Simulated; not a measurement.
# YSiNi4: elastic constants, part 3 of 4

The task, for YSiNi4: relax the cell, relax to small forces and stress and compute the elastic constants.

DFT PBEsol, scalar-relativistic, plane waves, PAW.

### Step 4. Relaxing to 0.001 eV/Å, with the smearing for a metal

Response runs need a geometry at rest under their own mesh and occupations; hence this stricter relaxation.

input.yaml reads:

```yaml
crystal:
  lattice:
    - [2.4982669879, -4.0409053002, 0.0]
    - [2.4982669879, 4.0409053002, 0.0]
    - [0.0, 0.0, 3.9011313014]
  atoms:
    - { symbol: "Y", position: [0.0, 0.0, 0.0] }
    - { symbol: Si, position: [0.5, 0.5, 0.5] }
    - { symbol: Ni, position: [0.3408932124, 0.6591067876, 0.0] }
    - { symbol: Ni, position: [0.6591067876, 0.3408932124, 0.0] }
    - { symbol: Ni, position: [0.5, 0.0, 0.5] }
    - { symbol: Ni, position: [0.0, 0.5, 0.5] }
basis:
  ecutwfc: 420
kpoints:
  mp_grid: { grid: [8, 8, 10] }
hamiltonian:
  xc: pbesol
scf:
  occupations: { method: fermi_dirac, width: 0.15 }
output:
  forces: true
  stress: true
  eigenvalues: true
relax:
  adjacent_minimum: "off"
  f_tol: 0.001
  max_steps: 60
  cell: { stress_tol: 0.01 }
```

The run is started by

```
$ dft run input.yaml --threads 2 --pin off --max-ram 5120MiB --backend cpu --events-out ev --progress --plain --runs-dir out
```

Output:

```text
Warning: RAYON_NUM_THREADS=2 ignored (pool sized by the plan → 2); use --threads N
band count auto-derived: 54 (N_el = 87.0; filled up to band 44; 53 by the electrons, moments and atoms)
Engine: dft, aarch64-unknown-linux-gnu
Pseudopotentials: kind: paw
Pseudopotential: Y, paw, valence charge 11, recommended cutoff 420 eV (normal), Y.paw
Pseudopotential: Si, paw, valence charge 4, recommended cutoff 420 eV (normal), Si.paw
Pseudopotential: Ni, paw, valence charge 18, recommended cutoff 420 eV (normal), Ni.paw
Functional definition: PBEsol
  exchange = pbesol_x
  correlation = pbesol_c
Crystal: 6 atoms, lattice volume = 78.766 Å³
Basis set: ecut = 420 eV, 1553 PW (Γ), exchange–correlation on 64×64×54 points (8 copies of the dense FFT grid, shifted against one another)
Bands: 54, of which v1, the nominal top of the filled ones, is band 44 counted from 1 (43 counted from 0)
Symmetry: 8 space group operations
Space group: Cmmm (ITA 65), of the structure as read, at distance tolerance 4.3e-5 Å
k-points: 126 of 640
Non-local potential: Y, projectors of the file, l = 0: 3, l = 1: 2, l = 2: 2, l = 3: 1
Non-local potential: Si, projectors of the file, l = 0: 2, l = 1: 2, l = 2: 2
Non-local potential: Ni, projectors of the file, l = 0: 3, l = 1: 2, l = 2: 3, l = 3: 1
PAW form: soft (Blöchl's): semilocal exchange-correlation on the pseudo side does not see the compensation charge
PAW frozen core: Y, regenerated for the run's functional, and the local potential with it (the file was generated under x = pbe(κ = 0.804, μ = 0.2195149727645171), c = pbe(β = 0.06672455060314922))
PAW frozen core: Si, regenerated for the run's functional, and the local potential with it (the file was generated under x = pbe(κ = 0.804, μ = 0.2195149727645171), c = pbe(β = 0.06672455060314922))
PAW frozen core: Ni, regenerated for the run's functional, and the local potential with it (the file was generated under x = pbe(κ = 0.804, μ = 0.2195149727645171), c = pbe(β = 0.06672455060314922))
PAW one-centre angular grid: Y, 590 points (default); XC on 64 Gauss nodes
PAW one-centre angular grid: Si, 110 points (default); XC on 64 Gauss nodes
PAW one-centre angular grid: Ni, 590 points (default); XC on 64 Gauss nodes
Initial density: superposition of atomic densities (neutral atoms: chi_scale 0, normalization atom), corrected by the library's trained network
Initial wavefunctions: pseudopotential atomic-orbital guess
Functional: x = pbesol(κ = 0.804, μ = 0.12345679012345678), c = pbesol(β = 0.046)
SCF iter   1: F=—  HF=-27640.507495 eV  |F-HF|=—  |Δ(HF+E_count)|=         —  Δρ=2.66e-2  dr2=3.67e-1  ethr=1.77e-3  ⟨swp⟩=5.4  Hψ=24453  notcnv=0  defer=6
preconditioner: auto → Kerker (q_TF=auto, 2.774 Å⁻¹)  [metal: Δε(μ)=0.012 eV  Ē_g=8.758 eV  σ=0.150 eV  W_gap=0.02  n_scr=26 (ndim 8)  ℏωp=30.5 eV  f_vac=0.000  D(μ)=3.93/eV (n_scr^D=34)]
SCF iter   2: F=—  HF=-27640.469280 eV  |F-HF|=—  |Δ(HF+E_count)|=   3.82e-2  Δρ=7.23e-3  dr2=3.63e-2  ethr=4.22e-4  ⟨swp⟩=2.0  Hψ=8692  notcnv=0  defer=56
SCF iter   3: F=—  HF=-27640.465400 eV  |F-HF|=—  |Δ(HF+E_count)|=   3.88e-3  Δρ=2.01e-3  dr2=4.77e-3  ethr=4.17e-5  ⟨swp⟩=1.3  Hψ=6793  notcnv=0  defer=56
SCF iter   4: F=—  HF=-27640.464660 eV  |F-HF|=—  |Δ(HF+E_count)|=   7.40e-4  Δρ=4.06e-4  dr2=2.91e-4  ethr=5.48e-6  ⟨swp⟩=1.7  Hψ=7510  notcnv=0  defer=56
SCF iter   5: F=—  HF=-27640.464597 eV  |F-HF|=—  |Δ(HF+E_count)|=   6.24e-5  Δρ=1.91e-4  dr2=3.08e-5  ethr=3.34e-7  ⟨swp⟩=2.0  Hψ=10789  notcnv=0  defer=56
SCF iter   6: F=—  HF=-27640.464587 eV  |F-HF|=—  |Δ(HF+E_count)|=   1.04e-5  Δρ=6.60e-5  dr2=3.28e-6  ethr=3.54e-8  ⟨swp⟩=2.3  Hψ=9591  notcnv=0  defer=58
SCF iter   7: F=—  HF=-27640.464587 eV  |F-HF|=—  |Δ(HF+E_count)|=   4.08e-7  Δρ=2.02e-5  dr2=2.67e-7  ethr=3.77e-9  ⟨swp⟩=2.3  Hψ=10209  notcnv=0  defer=59
SCF iter   8: F=-27640.464587 eV  HF=-27640.464587 eV  |F-HF|=1.75e-8  |Δ(HF+E_count)|=   2.89e-8  Δρ=6.02e-6  dr2=2.10e-8  ethr=1.15e-10  ⟨swp⟩=7.5  Hψ=27803  notcnv=0
SCF 1 converged in 8 iterations: F = -27640.464587 eV  dr2 = 2.10e-8
relax step   1: F+E_penalty+E_count = -27640.46458656 eV  Δ(F+E_penalty+E_count) = +0.000e0 eV  max|allowed force component| = 2.076e-2 eV/Å  Δτ_max = 0.0000 Å  P = +0.307 GPa  Ω = 78.766 Å³  (8 SCF iters, dr2 threshold 1.00e-7 eV, accepted)
Crystal: 6 atoms, lattice volume = 78.854 Å³
Basis set: ecut = 420 eV, 1557 PW (Γ), exchange–correlation on 64×64×54 points (8 copies of the dense FFT grid, shifted against one another)
Initial density: handed on by an earlier stage of this run
Initial wavefunctions: those handed on with the density
iter 1 solved again at ethr=3.20e-8 eV; its pass at ethr=3.10e-3 eV (dr2=2.79e-5 eV) is discarded
SCF iter   1: F=—  HF=-27640.464792 eV  |F-HF|=—  |Δ(HF+E_count)|=         —  Δρ=2.24e-4  dr2=2.63e-5  ethr=3.20e-8  ⟨swp⟩=2.0  Hψ=26917  notcnv=0
preconditioner: auto → Kerker (q_TF=auto, 2.773 Å⁻¹)  [metal: Δε(μ)=0.005 eV  Ē_g=8.803 eV  σ=0.150 eV  W_gap=0.01  n_scr=26 (ndim 8)  ℏωp=30.4 eV  f_vac=0.000  D(μ)=3.73/eV (n_scr^D=26)]
SCF iter   2: F=—  HF=-27640.464778 eV  |F-HF|=—  |Δ(HF+E_count)|=   1.45e-5  Δρ=7.09e-5  dr2=3.58e-6  ethr=3.02e-8  ⟨swp⟩=1.0  Hψ=6804  notcnv=0
SCF iter   3: F=—  HF=-27640.464777 eV  |F-HF|=—  |Δ(HF+E_count)|=   9.42e-7  Δρ=2.78e-5  dr2=7.15e-7  ethr=4.12e-9  ⟨swp⟩=1.0  Hψ=6804  notcnv=0
iter 4 did not close the SCF: its close was put off for the readings that it lacked (scf_convergence_deferred on its scf_iter line)
SCF iter   4: F=-27640.464776 eV  HF=-27640.464776 eV  |F-HF|=1.90e-7  |Δ(HF+E_count)|=   1.58e-7  Δρ=1.63e-5  dr2=2.36e-7  ethr=8.22e-10  ⟨swp⟩=2.1  Hψ=10357  notcnv=0
iter 5 did not close the SCF: its close was put off for the readings that it lacked (scf_convergence_deferred on its scf_iter line)
SCF iter   5: F=-27640.464776 eV  HF=-27640.464776 eV  |F-HF|=1.09e-8  |Δ(HF+E_count)|=   3.37e-8  Δρ=3.14e-6  dr2=9.52e-9  ethr=2.71e-10  ⟨swp⟩=1.2  Hψ=6877  notcnv=0
SCF iter   6: F=-27640.464776 eV  HF=-27640.464776 eV  |F-HF|=2.29e-9  |Δ(HF+E_count)|=   2.74e-9  Δρ=1.60e-6  dr2=2.26e-9  ethr=1.09e-11  ⟨swp⟩=1.5  Hψ=19669  notcnv=0
SCF 2 converged in 6 iterations: F = -27640.464776 eV  dr2 = 2.26e-9
relax step   2: F+E_penalty+E_count = -27640.46477643 eV  Δ(F+E_penalty+E_count) = -1.899e-4 eV  max|allowed force component| = 1.612e-2 eV/Å  Δτ_max = 0.0002 Å  P = +0.106 GPa  Ω = 78.854 Å³  energy of the carried Pulay correction = -2.126e-5 eV  (6 SCF iters, dr2 threshold 6.00e-7 eV, accepted)
Crystal: 6 atoms, lattice volume = 78.902 Å³
iter 1 solved again at ethr=1.21e-8 eV; its pass at ethr=3.10e-3 eV (dr2=1.05e-5 eV) is discarded
SCF iter   1: F=—  HF=-27640.464844 eV  |F-HF|=—  |Δ(HF+E_count)|=         —  Δρ=1.27e-4  dr2=9.93e-6  ethr=1.21e-8  ⟨swp⟩=3.5  Hψ=31312  notcnv=0
preconditioner: auto → Kerker (q_TF=auto, 2.773 Å⁻¹)  [metal: Δε(μ)=0.006 eV  Ē_g=8.799 eV  σ=0.150 eV  W_gap=0.01  n_scr=26 (ndim 8)  ℏωp=30.4 eV  f_vac=0.000  D(μ)=3.74/eV (n_scr^D=26)]
SCF iter   2: F=—  HF=-27640.464831 eV  |F-HF|=—  |Δ(HF+E_count)|=   1.28e-5  Δρ=5.96e-5  dr2=3.35e-6  ethr=1.14e-8  ⟨swp⟩=1.0  Hψ=6806  notcnv=0
SCF iter   3: F=—  HF=-27640.464831 eV  |F-HF|=—  |Δ(HF+E_count)|=   9.00e-7  Δρ=1.63e-5  dr2=3.89e-7  ethr=3.85e-9  ⟨swp⟩=2.0  Hψ=8122  notcnv=0
iter 4 did not close the SCF: its close was put off for the readings that it lacked (scf_convergence_deferred on its scf_iter line)
SCF iter   4: F=-27640.464830 eV  HF=-27640.464830 eV  |F-HF|=8.11e-8  |Δ(HF+E_count)|=   9.98e-8  Δρ=1.04e-5  dr2=8.50e-8  ethr=4.47e-10  ⟨swp⟩=2.0  Hψ=9959  notcnv=0
iter 5 did not close the SCF: its close was put off for the readings that it lacked (scf_convergence_deferred on its scf_iter line)
SCF iter   5: F=-27640.464830 eV  HF=-27640.464830 eV  |F-HF|=1.78e-9  |Δ(HF+E_count)|=   9.05e-9  Δρ=1.59e-6  dr2=2.20e-9  ethr=9.77e-11  ⟨swp⟩=1.1  Hψ=6873  notcnv=0
SCF iter   6: F=-27640.464830 eV  HF=-27640.464830 eV  |F-HF|=5.93e-10  |Δ(HF+E_count)|=  4.33e-10  Δρ=9.30e-7  dr2=6.86e-10  ethr=2.53e-12  ⟨swp⟩=1.7  Hψ=20377  notcnv=0
SCF 3 converged in 6 iterations: F = -27640.464830 eV  dr2 = 6.86e-10
relax step   3: F+E_penalty+E_count = -27640.46483048 eV  Δ(F+E_penalty+E_count) = -5.406e-5 eV  max|allowed force component| = 6.858e-3 eV/Å  Δτ_max = 0.0008 Å  P = -0.012 GPa  Ω = 78.902 Å³  energy of the carried Pulay correction = -3.270e-5 eV  (6 SCF iters, dr2 threshold 9.79e-8 eV, accepted)
Crystal: 6 atoms, lattice volume = 78.893 Å³
iter 1 solved again at ethr=5.84e-9 eV; its pass at ethr=3.10e-3 eV (dr2=5.08e-6 eV) is discarded
SCF iter   1: F=—  HF=-27640.464851 eV  |F-HF|=—  |Δ(HF+E_count)|=         —  Δρ=7.43e-5  dr2=4.76e-6  ethr=5.84e-9  ⟨swp⟩=2.0  Hψ=26939  notcnv=0
preconditioner: auto → Kerker (q_TF=auto, 2.773 Å⁻¹)  [metal: Δε(μ)=0.005 eV  Ē_g=8.799 eV  σ=0.150 eV  W_gap=0.01  n_scr=26 (ndim 8)  ℏωp=30.4 eV  f_vac=0.000  D(μ)=3.74/eV (n_scr^D=26)]
SCF iter   2: F=—  HF=-27640.464839 eV  |F-HF|=—  |Δ(HF+E_count)|=   1.19e-5  Δρ=3.30e-5  dr2=1.64e-6  ethr=5.47e-9  ⟨swp⟩=1.0  Hψ=6804  notcnv=0
SCF iter   3: F=—  HF=-27640.464838 eV  |F-HF|=—  |Δ(HF+E_count)|=   4.60e-7  Δρ=1.27e-5  dr2=2.15e-7  ethr=1.88e-9  ⟨swp⟩=2.1  Hψ=8665  notcnv=0
SCF iter   4: F=—  HF=-27640.464838 eV  |F-HF|=—  |Δ(HF+E_count)|=   6.10e-8  Δρ=6.08e-6  dr2=2.49e-8  ethr=2.47e-10  ⟨swp⟩=2.0  Hψ=9692  notcnv=0
iter 5 did not close the SCF: its close was put off for the readings that it lacked (scf_convergence_deferred on its scf_iter line)
SCF iter   5: F=-27640.464838 eV  HF=-27640.464838 eV  |F-HF|=1.98e-9  |Δ(HF+E_count)|=   3.02e-9  Δρ=1.59e-6  dr2=1.64e-9  ethr=2.87e-11  ⟨swp⟩=2.6  Hψ=10356  notcnv=0
SCF iter   6: F=-27640.464838 eV  HF=-27640.464838 eV  |F-HF|=6.18e-11  |Δ(HF+E_count)|=  1.02e-10  Δρ=4.33e-7  dr2=1.14e-10  ethr=1.88e-12  ⟨swp⟩=2.5  Hψ=23928  notcnv=0
SCF 4 converged in 6 iterations: F = -27640.464838 eV  dr2 = 1.14e-10
relax step   4: F+E_penalty+E_count = -27640.46483830 eV  Δ(F+E_penalty+E_count) = -7.813e-6 eV  max|allowed force component| = 1.489e-3 eV/Å  Δτ_max = 0.0006 Å  P = +0.000 GPa  Ω = 78.893 Å³  energy of the carried Pulay correction = -3.065e-5 eV  (6 SCF iters, dr2 threshold 2.94e-9 eV, accepted)
Crystal: 6 atoms, lattice volume = 78.892 Å³
iter 1 solved again at ethr=6.23e-10 eV; its pass at ethr=3.10e-3 eV (dr2=5.42e-7 eV) is discarded
SCF iter   1: F=—  HF=-27640.464851 eV  |F-HF|=—  |Δ(HF+E_count)|=         —  Δρ=2.03e-5  dr2=5.32e-7  ethr=6.23e-10  ⟨swp⟩=2.0  Hψ=26938  notcnv=0
preconditioner: auto → Kerker (q_TF=auto, 2.773 Å⁻¹)  [metal: Δε(μ)=0.005 eV  Ē_g=8.800 eV  σ=0.150 eV  W_gap=0.01  n_scr=26 (ndim 8)  ℏωp=30.4 eV  f_vac=0.000  D(μ)=3.74/eV (n_scr^D=26)]
SCF iter   2: F=—  HF=-27640.464839 eV  |F-HF|=—  |Δ(HF+E_count)|=   1.13e-5  Δρ=1.18e-5  dr2=2.47e-7  ethr=6.11e-10  ⟨swp⟩=2.0  Hψ=7141  notcnv=0
SCF iter   3: F=—  HF=-27640.464839 eV  |F-HF|=—  |Δ(HF+E_count)|=   7.63e-8  Δρ=2.52e-6  dr2=8.51e-9  ethr=2.84e-10  ⟨swp⟩=2.0  Hψ=9642  notcnv=0
SCF iter   4: F=—  HF=-27640.464839 eV  |F-HF|=—  |Δ(HF+E_count)|=   2.60e-9  Δρ=1.48e-6  dr2=1.48e-9  ethr=9.78e-12  ⟨swp⟩=2.0  Hψ=10193  notcnv=0
iter 5 did not close the SCF: its close was put off for the readings that it lacked (scf_convergence_deferred on its scf_iter line)
SCF iter   5: F=-27640.464839 eV  HF=-27640.464839 eV  |F-HF|=1.09e-11  |Δ(HF+E_count)|=  1.09e-10  Δρ=2.97e-7  dr2=3.85e-11  ethr=1.71e-12  ⟨swp⟩=1.3  Hψ=6860  notcnv=0
SCF iter   6: F=-27640.464839 eV  HF=-27640.464839 eV  |F-HF|=3.64e-12  |Δ(HF+E_count)|=  7.28e-12  Δρ=1.40e-7  dr2=1.05e-11  ethr=1.00e-12  ⟨swp⟩=3.0  Hψ=23383  notcnv=0
SCF 5 converged in 6 iterations: F = -27640.464839 eV  dr2 = 1.05e-11
relax step   5: F+E_penalty+E_count = -27640.46483927 eV  Δ(F+E_penalty+E_count) = -9.788e-7 eV  max|allowed force component| = 1.942e-4 eV/Å  Δτ_max = 0.0002 Å  P = +0.002 GPa  Ω = 78.892 Å³  energy of the carried Pulay correction = -3.031e-5 eV  (6 SCF iters, dr2 threshold 3.29e-10 eV, accepted)
Initial wavefunctions: pseudopotential atomic-orbital guess (no wavefunctions were taken with the density)
iter 1 solved again at ethr=4.41e-7 eV; its pass at ethr=3.10e-3 eV (dr2=3.84e-4 eV) is discarded
SCF iter   1: F=—  HF=-27640.464880 eV  |F-HF|=—  |Δ(HF+E_count)|=         —  Δρ=1.02e-4  dr2=1.70e-7  ethr=4.41e-7  ⟨swp⟩=3.0  Hψ=41103  notcnv=0
eigensolver tolerance schedule: the retry pair's looser diagonalisation over-reported the residual by 2255.21 of it (diagonalisation noise at 0.47 of the residual, at the tolerance the schedule requests for it); recorded, not acted on — ethr = c·dr2/N_el stays at c = 1.0e-1
SCF iter   2: F=—  HF=-27640.464870 eV  |F-HF|=—  |Δ(HF+E_count)|=   1.01e-5  Δρ=5.19e-5  dr2=4.53e-8  ethr=1.95e-10  ⟨swp⟩=2.3  Hψ=12604  notcnv=0
SCF iter   3: F=—  HF=-27640.464871 eV  |F-HF|=—  |Δ(HF+E_count)|=   7.00e-7  Δρ=3.35e-6  dr2=3.89e-9  ethr=5.20e-11  ⟨swp⟩=1.0  Hψ=6804  notcnv=0
SCF iter   4: F=—  HF=-27640.464871 eV  |F-HF|=—  |Δ(HF+E_count)|=  9.46e-11  Δρ=8.33e-7  dr2=2.88e-10  ethr=4.48e-12  ⟨swp⟩=1.8  Hψ=7948  notcnv=0
SCF iter   5: F=—  HF=-27640.464871 eV  |F-HF|=—  |Δ(HF+E_count)|=  4.73e-11  Δρ=7.64e-8  dr2=2.59e-12  ethr=1.00e-12  ⟨swp⟩=2.0  Hψ=9134  notcnv=0
SCF iter   6: F=—  HF=-27640.464871 eV  |F-HF|=—  |Δ(HF+E_count)|=  7.28e-12  Δρ=8.34e-8  dr2=3.15e-12  ethr=1.00e-12  ⟨swp⟩=5.2  Hψ=27757  notcnv=0
SCF iter   7: F=-27640.464871 eV  HF=-27640.464871 eV  |F-HF|=0.00e0  |Δ(HF+E_count)|=  3.64e-12  Δρ=3.15e-8  dr2=4.21e-13  ethr=1.00e-12  ⟨swp⟩=3.0  Hψ=25240  notcnv=0
SCF 6 converged in 7 iterations: F = -27640.464871 eV  dr2 = 4.21e-13
relax step   6: F+E_penalty+E_count = -27640.46487060 eV  Δ(F+E_penalty+E_count) = -3.133e-5 eV  max|allowed force component| = 1.860e-4 eV/Å  Δτ_max = 0.0000 Å  P = +0.002 GPa  Ω = 78.892 Å³  stress off target by 4.98e-3 GPa  SCF on the basis re-selected at this cell (its energy is not comparable with the rows above)  (7 SCF iters)
basis re-selected at this cell: Δ(F+E_penalty+E_count) = -3.133e-5 eV, ΔP = -0.000 GPa vs the last step (what re-selecting the basis moved, of the pressure what is left beyond the Pulay correction that the steps carried, after the strain that the cell walked since its last selection, with what the two solves' SCF thresholds leave and, on support functions, any second-order correction that the steps lacked; it is no measure of the basis error at this ecutwfc). This SCF's stress stands 4.98e-3 GPa from its target on what of the cell is left free (relax.cell.stress_tol is 1.00e-2 GPa) and its largest allowed force component is 1.86e-4 eV/Å (relax.f_tol is 1.00e-3 eV/Å): within both
SCF converged after 7 iterations
Free energy (F): -27640.464871 eV
Harris-Foulkes:  -27640.464871 eV  (|F-HF|=0.00e0)
Internal energy: -27640.175064 eV  (E = F + TS)
E sigma→0 (E₀):  -27640.319967 eV
Entropy (-TS):   -0.289807 eV (-48.301 meV/atom)
Fermi energy:    15.851080 eV
--- Per-component energies (eV) ---
  E_band       = -1306.428635
  E_kinetic    = 1491.945553
  E_local      = -17546.577520  (includes V_loc(G=0)·N_el)
  E_nonlocal   = 2622.586737
  E_hartree    = 7486.150436
  E_xc         = -570.584962
  E_vxc        = -690.643377  (∫ρ·V_xc dr)
  E_paw        = -9654.561809  (= ΣΔE_a)
  E_vpaw       = -2156.042761  (= ΣTr[D̂ρ^β])
  E_aug_tail   = 0.001958  (compensation charges beyond the density's cutoff)
  E_ewald      = -11470.104946
  E_core_change = 0.969489  (= ΣΔE_core)
  E_smearing   = -0.289807  (= −TS)
  E_closure    = -0.000000  (closes the sum)
  Σ components = -27640.464871   (vs F -27640.464871, Δ=0.00e0)
--- Forces (eV/Å), atoms counted from 1 ---
  atom   1  Y      0.00000000     0.00000000     0.00000000
  atom   2  Si     0.00000000     0.00000000     0.00000000
  atom   3  Ni     0.00000000     0.00018602     0.00000000
  atom   4  Ni     0.00000000    -0.00018602     0.00000000
  atom   5  Ni     0.00000000     0.00000000     0.00000000
  atom   6  Ni     0.00000000     0.00000000     0.00000000
  max |Σ_I F_I| component: 2.71e-20 eV/Å
--- Stress (GPa, compression-positive) ---
        0.001449       0.000000       0.000000
        0.000000      -0.001915       0.000000
        0.000000       0.000000       0.004981
  P = ⅓ Tr σ = 0.0015 GPa (0.015 kbar)
--- Band table (eV; the first three rows and the last of 126) ---
  k-point 0: bands = ["-87.0407", "-87.0246", "-86.9860", "-86.9859", "-47.7507", "-47.7284", "-47.6982", "-47.6660", "-47.5577", "-47.5210", "-47.5055", "-47.4930", "-47.4608", "-47.4488", "-47.4423", "-47.4380", "-25.8796", "-6.0372", "-5.9800", "-5.9553", "5.2132", "11.0227", "11.3324", "11.9167", "12.3155", "12.3997", "12.5448", "12.6097", "12.6184", "13.0249", "13.2770", "13.3990", "13.5992", "13.7823", "14.1130", "14.5586", "14.5798", "14.7411", "14.9509", "15.0776", "15.4168", "15.5846", "15.6833", "15.7061", "16.0897", "16.7016", "17.4321", "18.2440", "19.2353", "20.2096", "20.2133", "23.2502", "23.2916", "23.9671"]
  k-point 1: bands = ["-87.0402", "-87.0246", "-86.9863", "-86.9860", "-47.7473", "-47.7423", "-47.6842", "-47.6653", "-47.5621", "-47.5281", "-47.5052", "-47.4894", "-47.4564", "-47.4489", "-47.4428", "-47.4386", "-25.8788", "-6.0353", "-5.9788", "-5.9718", "5.3063", "10.9272", "11.3693", "11.9118", "12.3386", "12.3990", "12.5764", "12.6086", "12.7056", "13.0776", "13.3150", "13.3718", "13.5263", "13.8908", "14.0845", "14.5170", "14.5866", "14.7481", "14.9359", "15.0063", "15.0804", "15.2409", "15.7539", "15.9090", "16.0407", "16.6679", "17.6861", "17.9739", "19.3887", "20.4321", "20.6128", "22.9377", "22.9585", "23.5784"]
  k-point 2: bands = ["-87.0391", "-87.0246", "-86.9875", "-86.9860", "-47.7626", "-47.7376", "-47.6636", "-47.6635", "-47.5722", "-47.5439", "-47.5042", "-47.4836", "-47.4490", "-47.4462", "-47.4440", "-47.4402", "-25.8767", "-6.0306", "-6.0145", "-5.9756", "5.5738", "10.6190", "11.4738", "11.8807", "12.3905", "12.4577", "12.4896", "12.7887", "12.9011", "13.1895", "13.3074", "13.4292", "13.4720", "13.9725", "14.0463", "14.3315", "14.4915", "14.5877", "14.7570", "14.8892", "14.9349", "15.1149", "15.6927", "15.8859", "15.9664", "16.5621", "17.4922", "18.2202", "19.8336", "20.6099", "21.4772", "22.2940", "22.4397", "22.6486"]
  k-point 125: bands = ["-87.0356", "-87.0246", "-86.9896", "-86.9873", "-47.7964", "-47.7000", "-47.6590", "-47.6330", "-47.5939", "-47.5812", "-47.5017", "-47.4889", "-47.4460", "-47.4440", "-47.4392", "-47.4283", "-25.8696", "-6.1122", "-6.0211", "-5.9980", "7.6131", "9.6516", "9.8049", "10.7939", "12.2579", "12.3588", "12.4993", "12.7037", "13.4017", "13.4588", "13.4928", "13.5696", "13.6390", "13.7709", "13.8645", "14.0256", "14.3387", "14.6532", "14.6856", "15.0621", "15.1338", "15.2149", "15.6032", "15.6765", "16.6033", "16.6104", "16.9863", "19.4930", "19.5945", "20.6837", "21.1301", "22.6939", "23.0325", "23.9051"]
--- Relaxed structure (5 steps of the walk, 5 accepted, 1 SCFs on fresh bases) ---
  F+E_penalty+E_count = -27640.46487060 eV   max|allowed force component| = 1.860e-4 eV/Å   (the final SCF, on the basis selected at the relaxed cell)
  cell:  # Å, volume = 78.8917 Å³
    - [2.496402972273337, -4.047576817385508, 0.0]
    - [2.496402972273337, 4.047576817385508, 0.0]
    - [0.0, 0.0, 3.9038343724910898]
  atoms:
    - { symbol: Y, position: [-2.2358895922650525e-21, 2.2358895922650525e-21, 0.0] }
    - { symbol: Si, position: [0.5, 0.5, 0.49999999999999994] }
    - { symbol: Ni, position: [0.34067269384272797, 0.659327306157272, 0.0] }
    - { symbol: Ni, position: [0.659327306157272, 0.34067269384272797, 0.0] }
    - { symbol: Ni, position: [0.5, 0.0, 0.49999999999999994] }
    - { symbol: Ni, position: [0.0, 0.5, 0.49999999999999994] }
```

Run time: 87 s. Hardware: 2 threads of Arm Neoverse V2, shared host; peak memory 0.67 GiB.

Step by step:

| step | E - E(step 1) (eV/cell) | largest force component (eV/Å) | pressure (GPa) | volume (Å³) |
| --- | --- | --- | --- | --- |
| 1 | 0.0000 | 0.0208 | 0.31 | 78.77 |
| 2 | -0.0002 | 0.0161 | 0.11 | 78.85 |
| 3 | -0.0002 | 0.0069 | -0.01 | 78.90 |
| 4 | -0.0003 | 0.0015 | 0.00 | 78.89 |
| 5 | -0.0003 | 0.0002 | 0.00 | 78.89 |
| 6 | -0.0003 | 0.0002 | 0.00 | 78.89 |

Step 1 is the start. Step 6 repeats the geometry before it on a plane-wave basis chosen anew for that cell, so its energy need not be comparable with the rows above.

Lengths and angles in the start's conventional setting:

|  | before | after | change |
| --- | --- | --- | --- |
| a (Å) | 4.997 | 4.993 | -0.1 % |
| b (Å) | 8.082 | 8.095 | +0.2 % |
| c (Å) | 3.901 | 3.904 | +0.1 % |
| volume (Å³/atom) | 13.13 | 13.15 | +0.2 % |
| shortest distance (Å) | 2.336 | 2.340 | +0.1 % |
| space group (0.01 Å) | Cmmm | Cmmm | same |

Forces and stress were held to the start's 8 operations: a distortion of lower symmetry was not tested.

[end of part 3 of 4]
